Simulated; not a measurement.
# ScGeH: from a guess to a relaxed structure

The task: take a trial cell of ScGeH to zero force and stress.

Method: DFT PBE, scalar-relativistic, plane waves, PAW.

2 further runs of the same task are left out: 1 that didn't finish, 1 set aside as unsound or not needed.

### Step 1. Starting point

Symmetry: P6_3/mmc, No. 194, hexagonal system. Conventional cell: a = 3.806 Å, b = 3.806 Å, c = 6.851 Å, α = 90.00°, β = 90.00°, γ = 120.00°. Sc (site symmetry -3m) is surrounded by 6 Ge at 2.79 Å and 6 H at 2.79 Å. Ge (site symmetry -6m2) has 3 H at 2.20 Å as nearest neighbours. Around H (site symmetry -6m2) lie 3 Ge at 2.20 Å and 6 Sc at 2.79 Å.

Coordinates:

```
Sc Ge H
1.0
     3.80622    0.00000    0.00000
    -1.90311    3.29629    0.00000
     0.00000    0.00000    6.85115
Sc Ge H
2 2 2
Direct
  0.00000 0.00000 0.50000
  0.00000 0.00000 0.00000
  0.66667 0.33333 0.25000
  0.33333 0.66667 0.75000
  0.33333 0.66667 0.25000
  0.66667 0.33333 0.75000
```

Recipe of the guess: species swapped into a database cell of CeAsPd (P6_3/mmc, No. 194), with Sc on the Ce sites, Ge on the As sites and H on the Pd sites. The dimensions are guesses.

### Step 2. Probe: one point on a coarse mesh

Input file input.yaml:

```yaml
crystal:
  lattice:
    - [3.80622332, 0.0, 0.0]
    - [-1.90311166, 3.29628609, 0.0]
    - [0.0, 0.0, 6.85115254]
  atoms:
    - { symbol: Sc, position: [0.0, 0.0, 0.5] }
    - { symbol: Sc, position: [0.0, 0.0, 0.0] }
    - { symbol: Ge, position: [0.66666667, 0.33333333, 0.25] }
    - { symbol: Ge, position: [0.33333333, 0.66666667, 0.75] }
    - { symbol: H, position: [0.33333333, 0.66666667, 0.25] }
    - { symbol: H, position: [0.66666667, 0.33333333, 0.75] }
basis:
  ecutwfc: 420
kpoints:
  mp_grid: { grid: [6, 6, 4] }
hamiltonian:
  xc: pbe
scf:
  occupations: { method: gaussian, width: 0.1 }
  lower_state_search: "off"
output:
  forces: true
  stress: true
  eigenvalues: true
```

Command:

```
dft run input.yaml --threads 1 --pin off --max-ram 2048MiB --backend cpu --events-out ev --progress --plain --runs-dir out
```

Log (excerpt; [...] marks lines left out):

```text
Warning: RAYON_NUM_THREADS=1 ignored (pool sized by the plan → 1); use --threads N
[...]
Pseudopotentials: kind: paw
Pseudopotential: Sc, paw, valence charge 11, recommended cutoff 420 eV (normal), Sc.paw
Pseudopotential: Ge, paw, valence charge 14, recommended cutoff 420 eV (normal), Ge.paw
Pseudopotential: H, paw, valence charge 1, recommended cutoff 420 eV (normal), H.paw
Functional definition: PBE
[...]
Crystal: 6 atoms, lattice volume = 85.957 Å³
Basis set: ecut = 420 eV, 1667 PW (Γ), exchange–correlation on 54×54×96 points (8 copies of the dense FFT grid, shifted against one another)
Bands: 32, of which v1, the nominal top of the filled ones, is band 26 counted from 1 (25 counted from 0)
Symmetry: 24 space group operations
Space group: P63/mmc (ITA 194), of the structure as read, at distance tolerance 4.4e-5 Å
k-points: 21 of 144
[...]
SCF iter   1: F=—  HF=-12894.020265 eV  |F-HF|=—  |Δ(HF+E_count)|=         —  Δρ=3.09e-3  dr2=7.73e-3  ethr=1.77e-3  ⟨swp⟩=5.0  Hψ=2574  notcnv=0
[...]
SCF iter   7: F=-12894.020207 eV  HF=-12894.020207 eV  |F-HF|=1.74e-9  |Δ(HF+E_count)|=   9.07e-8  Δρ=2.41e-6  dr2=4.01e-9  ethr=1.92e-10  ⟨swp⟩=7.0  Hψ=2309  notcnv=0
[...]
SCF converged after 7 iterations
Free energy (F): -12894.020207 eV
[...]
E sigma→0 (E₀):  -12894.016343 eV
Entropy (-TS):   -0.007729 eV (-1.288 meV/atom)
Fermi energy:    10.417389 eV
[...]
--- Forces (eV/Å), atoms counted from 1 ---
  atom   1  Sc    -0.00000000    -0.00000000     0.00000000
  atom   2  Sc    -0.00000000     0.00000000    -0.00000000
  atom   3  Ge     0.00000000     0.00000000     0.00000000
  atom   4  Ge     0.00000000    -0.00000000     0.00000000
  atom   5  H      0.00000000     0.00000000     0.00000000
  atom   6  H      0.00000000    -0.00000000     0.00000000
[...]
--- Stress (GPa, compression-positive) ---
       -0.687088       0.000000       0.000000
        0.000000      -0.687088       0.000000
        0.000000       0.000000       3.307103
  P = ⅓ Tr σ = 0.6443 GPa (6.443 kbar)
--- Band table (eV; the first three rows and the last of 21) ---
[...]
```

Wall time 3.2 s (1 thread of Arm Neoverse V1, shared host); peak memory 0.35 GiB.

From the probe: pressure 0.6 GPa, largest force 0.00 eV/Å, gap on this mesh none (metal). The relaxation goes to the converged mesh at once.

### Step 3. Spin check on a coarse mesh

Edit input.yaml of step 2 so:

```diff
@@ -6,4 +6,4 @@
   atoms:
-    - { symbol: Sc, position: [0.0, 0.0, 0.5] }
-    - { symbol: Sc, position: [0.0, 0.0, 0.0] }
+    - { symbol: Sc, position: [0.0, 0.0, 0.5], spin: 1.0 }
+    - { symbol: Sc, position: [0.0, 0.0, 0.0], spin: 1.0 }
     - { symbol: Ge, position: [0.66666667, 0.33333333, 0.25] }
@@ -25 +25,4 @@
   eigenvalues: true
+  populations: true
+magnetization:
+  spin_polarized: true
```

Command:

```
dft run input.yaml --threads 1 --pin off --max-ram 2048MiB --backend cpu --events-out ev --progress --plain --runs-dir out
```

Log (excerpt; [...] marks lines left out):

```text
[...]
SCF converged after 15 iterations
Magnetization: 0.0000 μB (26.0000 up, 26.0000 down)
Absolute magnetization: 0.0000 μB (∫|ρ↑−ρ↓|, with the PAW one-centre terms)
Spin contamination: 0.0000 ħ² per cell (⟨S²⟩ above its minimum at these occupations)
Per-site moments (μB) at R_I (Å): [(-9.408414328056095e-8, 1.1492960071905596), (-9.408414339111176e-8, 1.1492960071905596), (2.973465742638686e-7, 0.9064786744195527), (2.9734657430928525e-7, 0.9064786744195527), (1.5405527332699934e-8, 0.9064786744195527), (1.5405527170915814e-8, [...]
Free energy (F): -12894.020207 eV
[...]
E sigma→0 (E₀):  -12894.016343 eV
Entropy (-TS):   -0.007729 eV (-1.288 meV/atom)
Fermi energy:    10.417397 eV
[...]
--- Forces (eV/Å), atoms counted from 1 ---
  atom   1  Sc    -0.00000000    -0.00000000     0.00000000
  atom   2  Sc     0.00000000    -0.00000000     0.00000000
  atom   3  Ge     0.00000000     0.00000000     0.00000000
  atom   4  Ge    -0.00000000    -0.00000000     0.00000000
  atom   5  H     -0.00000000     0.00000000     0.00000000
  atom   6  H     -0.00000000    -0.00000000     0.00000000
[...]
--- Stress (GPa, compression-positive) ---
       -0.687051      -0.000000       0.000000
        0.000000      -0.687051       0.000000
        0.000000       0.000000       3.307096
  P = ⅓ Tr σ = 0.6443 GPa (6.443 kbar)
--- Band table (eV; the first three rows and the last of 42) ---
[...]
--- Löwdin populations: 6 sites ---
  site symbol       q [e]    m [muB]
     0     Sc     10.3220    -0.0000
     1     Sc     10.3220    -0.0000
     2     Ge     14.6640     0.0000
     3     Ge     14.6640     0.0000
     4      H      0.9381    -0.0000
     5      H      0.9381    -0.0000
  spilling = 0.002920 (of n_electrons = 52.000000)
```

Wall time 13 s (1 thread of Arm Neoverse V1, shared host); peak memory 0.4 GiB.

Per atom:

```tsv
atom	Löwdin electrons
Sc1	10.32
Sc2	10.32
Ge3	14.66
Ge4	14.66
H5	0.94
H6	0.94
```

The Löwdin counts miss 0.15 of the 52 electrons, which the atomic orbitals do not span, so they are no charges.

The same cell is solved with trial moments on Sc. The largest site moment that stays is 0.00 μB and the cell's total 0.00 μB. The workflow keeps spin only above 0.25 μB on a site, so the next run goes without spin.

### Step 4. Final relaxation

Input file input.yaml:

```yaml
crystal:
  lattice:
    - [3.80622332, 0.0, 0.0]
    - [-1.90311166, 3.29628609, 0.0]
    - [0.0, 0.0, 6.85115254]
  atoms:
    - { symbol: Sc, position: [0.0, 0.0, 0.5] }
    - { symbol: Sc, position: [0.0, 0.0, 0.0] }
    - { symbol: Ge, position: [0.66666667, 0.33333333, 0.25] }
    - { symbol: Ge, position: [0.33333333, 0.66666667, 0.75] }
    - { symbol: H, position: [0.33333333, 0.66666667, 0.25] }
    - { symbol: H, position: [0.66666667, 0.33333333, 0.75] }
basis:
  ecutwfc: 420
kpoints:
  mp_grid: { grid: [12, 12, 6] }
hamiltonian:
  xc: pbe
scf:
  occupations: { method: gaussian, width: 0.1 }
output:
  forces: true
  stress: true
  eigenvalues: true
  write_density: true
  write_potential: true
  elf: true
  volumetric_format: npy
relax:
  adjacent_minimum: "off"
  f_tol: 0.01
  max_steps: 80
  cell: { stress_tol: 0.05 }
```

Command:

```
dft run input.yaml --threads 1 --pin off --max-ram 2048MiB --backend cpu --events-out ev --progress --plain --runs-dir out
```

Log (excerpt; [...] marks lines left out):

```text
Warning: RAYON_NUM_THREADS=1 ignored (pool sized by the plan → 1); use --threads N
[...]
[... 5 set-up lines as earlier in the session ...]
[...]
Crystal: 6 atoms, lattice volume = 85.957 Å³
Basis set: ecut = 420 eV, 1667 PW (Γ), exchange–correlation on 54×54×96 points (8 copies of the dense FFT grid, shifted against one another)
Bands: 32, of which v1, the nominal top of the filled ones, is band 26 counted from 1 (25 counted from 0)
[... 2 set-up lines as earlier in the session ...]
k-points: 76 of 864
[...]
       -0.000000       0.035405      -0.000000
       -0.000000      -0.000000       0.010576
  P = ⅓ Tr σ = 0.0271 GPa (0.271 kbar)
--- Band table (eV; the first three rows and the last of 76) ---
[...]
--- Relaxed structure (3 steps of the walk, 3 accepted, 1 SCFs on fresh bases) ---
  F+E_penalty+E_count = -12894.10186801 eV   max|allowed force component| = 4.379e-16 eV/Å   (the final SCF, on the basis selected at the relaxed cell)
  cell:  # Å, volume = 86.6246 Å³
    - [3.7555651288037217, 0.0, 0.0]
    - [-1.8777825644018609, 3.2524148071110006, 0.0]
    - [0.0, 0.0, 7.091861427653327]
  atoms:
    - { symbol: Sc, position: [5.957272172808834e-35, 1.4444519312621388e-34, 0.5] }
    - { symbol: Sc, position: [6.31370325239587e-35, 1.347073149379298e-34, -3.904310530119692e-36] }
    - { symbol: Ge, position: [0.6666666666666666, 0.33333333333333337, 0.25] }
    - { symbol: Ge, position: [0.33333333333333337, 0.6666666666666667, 0.75] }
    - { symbol: H, position: [0.33333333333333337, 0.6666666666666667, 0.25] }
    - { symbol: H, position: [0.6666666666666666, 0.33333333333333337, 0.75] }
```

Run time: 54 s. Hardware: 1 thread of Arm Neoverse V1, shared host; peak memory 0.47 GiB.

Relaxation path:

| step | energy from step 1 (eV/cell) | largest force component (eV/Å) | pressure (GPa) | volume (Å³) |
| --- | --- | --- | --- | --- |
| 1 | 0.0000 | 0.0000 | 0.77 | 85.96 |
| 2 | -0.0320 | 0.0000 | -0.68 | 87.33 |
| 3 | -0.0381 | 0.0000 | 0.02 | 86.62 |
| 4 | -0.0386 | 0.0000 | 0.03 | 86.62 |

Step 1 is the start. Step 4 repeats the geometry before it on a plane-wave basis chosen anew for that cell, so its energy need not be comparable with the rows above.

|  | before | after | change |
| --- | --- | --- | --- |
| a (Å) | 3.806 | 3.756 | -1.3 % |
| b (Å) | 3.806 | 3.756 | -1.3 % |
| c (Å) | 6.851 | 7.092 | +3.5 % |
| volume (Å³/atom) | 14.33 | 14.44 | +0.8 % |
| shortest distance (Å) | 2.198 | 2.168 | -1.3 % |
| space group (0.01 Å) | P6_3/mmc | P6_3/mmc | same |

The run keeps the 24 symmetry operations of the start, so it could not have lowered the symmetry.

Density in a lattice plane of the grid's cell (edges 3.76 and 7.09 Å, at 0.333 of the third edge), which holds Ge and H.

Ten even steps from '0' (0.08 e/Å³) to '9' (46.67 e/Å³):
```
000000000000
000000000000
000000000000
000000000000
000000000000
000000000000
000000000000
000000000000
000000000000
000000000000
000000000000
000000000000
000000000000
000000012100
000000039400
000000012100
000000000000
000000000000
000000000000
000000000000
```
Columns run along the first of these edges and rows up along the second, over one cell in 12 and 20 even steps from the bottom left corner. Atoms in the plane (fractional): Ge at (0.67, 0.25), H at (0.67, 0.75).

ELF in the same plane.

Ten even steps from '0' (0.02) to '9' (0.99):
```
011100111110
222221111111
445443345433
455544589854
444444699964
455544589854
445443345433
222221111111
011100111110
001001244421
000002577752
200025666665
411145433445
432344310134
433344201024
432344310134
411145433445
200025666665
000002577752
001001244421
```
Columns run along the first of these edges and rows up along the second, over one cell in 12 and 20 even steps from the bottom left corner. Atoms in the plane (fractional): Ge at (0.67, 0.25), H at (0.67, 0.75).

Both are smooth fields of the valence electrons: close to the nuclei they are not physical.

Outside the cores ELF peaks at 0.99 at H; 0.75 beside Ge, off the lines to its neighbours, 1.4 Å from Ge; 0.56 on the Ge–Sc line, 1.2 Å from Ge.

(Part 1 of 2 ends here.)
